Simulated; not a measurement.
TaCo:

```
CELL_PARAMETERS angstrom
3.06840 0.00000 0.00000
0.00000 3.06840 0.00000
0.00000 0.00000 3.06840
ATOMIC_POSITIONS crystal
Ta 0.00000 0.00000 0.00000
Co 0.50000 0.50000 0.50000
```

The cell comes from a database or a generator and needn't be the stable form of this composition.

| Item | Value |
| --- | --- |
| Program | unnamed code |
| Task | single point |
| Functional | PBEsol |
| Potentials or basis | built-in PAW |
| Cutoff | 420 eV (not typed: the program's choice for these potentials) |
| k mesh | 9 × 9 × 9 |
| Occupations | fermi-dirac, width 0.05 eV |
| Spin | collinear spin, ferromagnetic start |
| Starting moments | [0.0, 2.0] μB |

On this cell: pressure -6.0 GPa; largest force zero by symmetry; net moment 1.70 μB per cell; site moments Ta +0.20; Co +1.41 μB; band gap on the k mesh none (metal or under the smearing width).

The same run follows on a disturbed copy (atoms moved at random, drawn with an rms of 0.05 Å):

```
Ta Co
1.0
     3.06840    0.00000    0.00000
     0.00000    3.06840    0.00000
     0.00000    0.00000    3.06840
Ta Co
1 1
Direct
  0.01433 0.00425 0.00856
  0.50656 0.50169 0.48216
```

Task: What changes?

Result: The energy (extrapolated to zero smearing) moves by +8.2 meV/atom; pressure -5.7 GPa; largest force 0.386 eV/Å; net moment 1.68 μB per cell; site moments Ta +0.19; Co +1.39 μB; band gap on the k mesh none (metal or under the smearing width).

Forces on the atoms (eV/Å):
```
Ta  -0.109 -0.036 -0.369
Co   0.109  0.036  0.369
```

Stress tensor (GPa, compression positive):
```
-5.70  0.01  0.14
 0.01 -5.71  0.05
 0.14  0.05 -5.59
```

Caveats: the PAW data sets come from PBE, with cores solved anew for the run's functional, which leaves a small shift of forces and pressure.

Of two timed runs behind this (PBEsol single point; inputs of 2 atoms), the shorter needed 2.7 s of wall time and the longer 35 s, on one thread of Intel Xeon at 2.3 GHz. Launch command: `dft run input.yaml --threads 1 --pin off --max-ram 3584MiB --backend cpu --events-out ev --progress --plain --runs-dir out`. The hosts were shared with other jobs. The program was a development build.
